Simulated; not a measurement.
Program: an electronic-structure code.

Input file:

```yaml
accuracy: low
crystal:
  lattice:
    - [8.485281, 0.0, 0.0]
    - [-4.242641, 7.981078, 0.0]
    - [0.0, 0.0, 16.491914]
  atoms:
    - { symbol: Nb, position: [0.0, 0.0, 0.0606358] }
    - { symbol: Ru, position: [0.15848468, 0.32416822, 0.09074421] }
    - { symbol: Nb, position: [0.33118176, 0.1659477, 0.17115041] }
    - { symbol: Ru, position: [0.4940535, 0.514202, 0.21737446] }
    - { symbol: Nb, position: [0.16292581, 0.31569037, 0.2678901] }
    - { symbol: Ru, position: [0.31980504, 0.17354699, 0.33340423] }
    - { symbol: Nb, position: [0.0, 0.5, 0.0606358] }
    - { symbol: Ru, position: [0.16642558, 0.84092552, 0.12702328] }
    - { symbol: Nb, position: [0.32702654, 0.67729782, 0.16494196] }
    - { symbol: Ru, position: [0.49987115, 0.98539022, 0.23402144] }
    - { symbol: Nb, position: [0.14424911, 0.79699506, 0.29210506] }
    - { symbol: Ru, position: [0.28440521, 0.6246797, 0.32503445] }
    - { symbol: Nb, position: [0.5, 0.0, 0.0606358] }
    - { symbol: Ru, position: [0.66269736, 0.35378375, 0.10335227] }
    - { symbol: Nb, position: [0.83765244, 0.16359493, 0.17760332] }
    - { symbol: Ru, position: [1.01289525, 0.47861992, 0.22379442] }
    - { symbol: Nb, position: [0.63967991, 0.33373146, 0.27445715] }
    - { symbol: Ru, position: [0.82158932, 0.14045026, 0.31979516] }
    - { symbol: Nb, position: [0.5, 0.5, 0.0606358] }
    - { symbol: Ru, position: [0.68288591, 0.83677757, 0.10455789] }
    - { symbol: Nb, position: [0.82778386, 0.63933396, 0.17678051] }
    - { symbol: Ru, position: [0.96130684, 0.94094263, 0.22330272] }
    - { symbol: Nb, position: [0.65335115, 0.79747832, 0.30306084] }
    - { symbol: Ru, position: [0.84303897, 0.62615021, 0.34068786] }
    - { symbol: F, position: [0.5545677, 0.78848653, 0.41544628] }
basis:
  ecutwfc: 420.0
kpoints:
  mp_grid: { grid: [2, 2, 1] }
hamiltonian:
  xc: pbe
  dispersion: d3bj
scf:
  occupations: { method: fermi_dirac, width: 0.1 }
  lower_state_search: "off"
  max_iter: 96
md:
  timestep: 2
  n_steps: 25
  ensemble: berendsen
  temperature: 1050.0
  initial_velocities: maxwell_boltzmann
  seed: 910075
  friction: 0.005
  constraints: [{ sites: [0, 6, 12, 18] }]
```

Run as:

```bash
$ dft run input.yaml --threads 4 --pin off --max-ram 10240MiB --backend cpu --events-out ev --progress --plain --runs-dir out
```

Task: Does this input run?

Result: The program refused the input.

```
Error: YAML parse error: error: line 47 column 13: unknown variant `berendsen`, expected one of nve, nve_milne, nvt_langevin, nvt_nose_hoover, npt_langevin
  --> <input>:47:13
   |
45 |   timestep: 2
46 |   n_steps: 25
47 |   ensemble: berendsen
   |             ^ unknown variant `berendsen`, expected one of nve, nve_milne, nvt_langevin, nvt_nose_hoover, npt_langevin
48 |   temperature: 1050.0
49 |   initial_velocities: maxwell_boltzmann
```

The PBE-D3(BJ) dynamics run behind this (25 atoms in its input) lasted 0.02 s of wall time on 4 threads of Intel Xeon Platinum 8581C (Emerald Rapids). The host was shared, so the time is rough. The program was a development build.
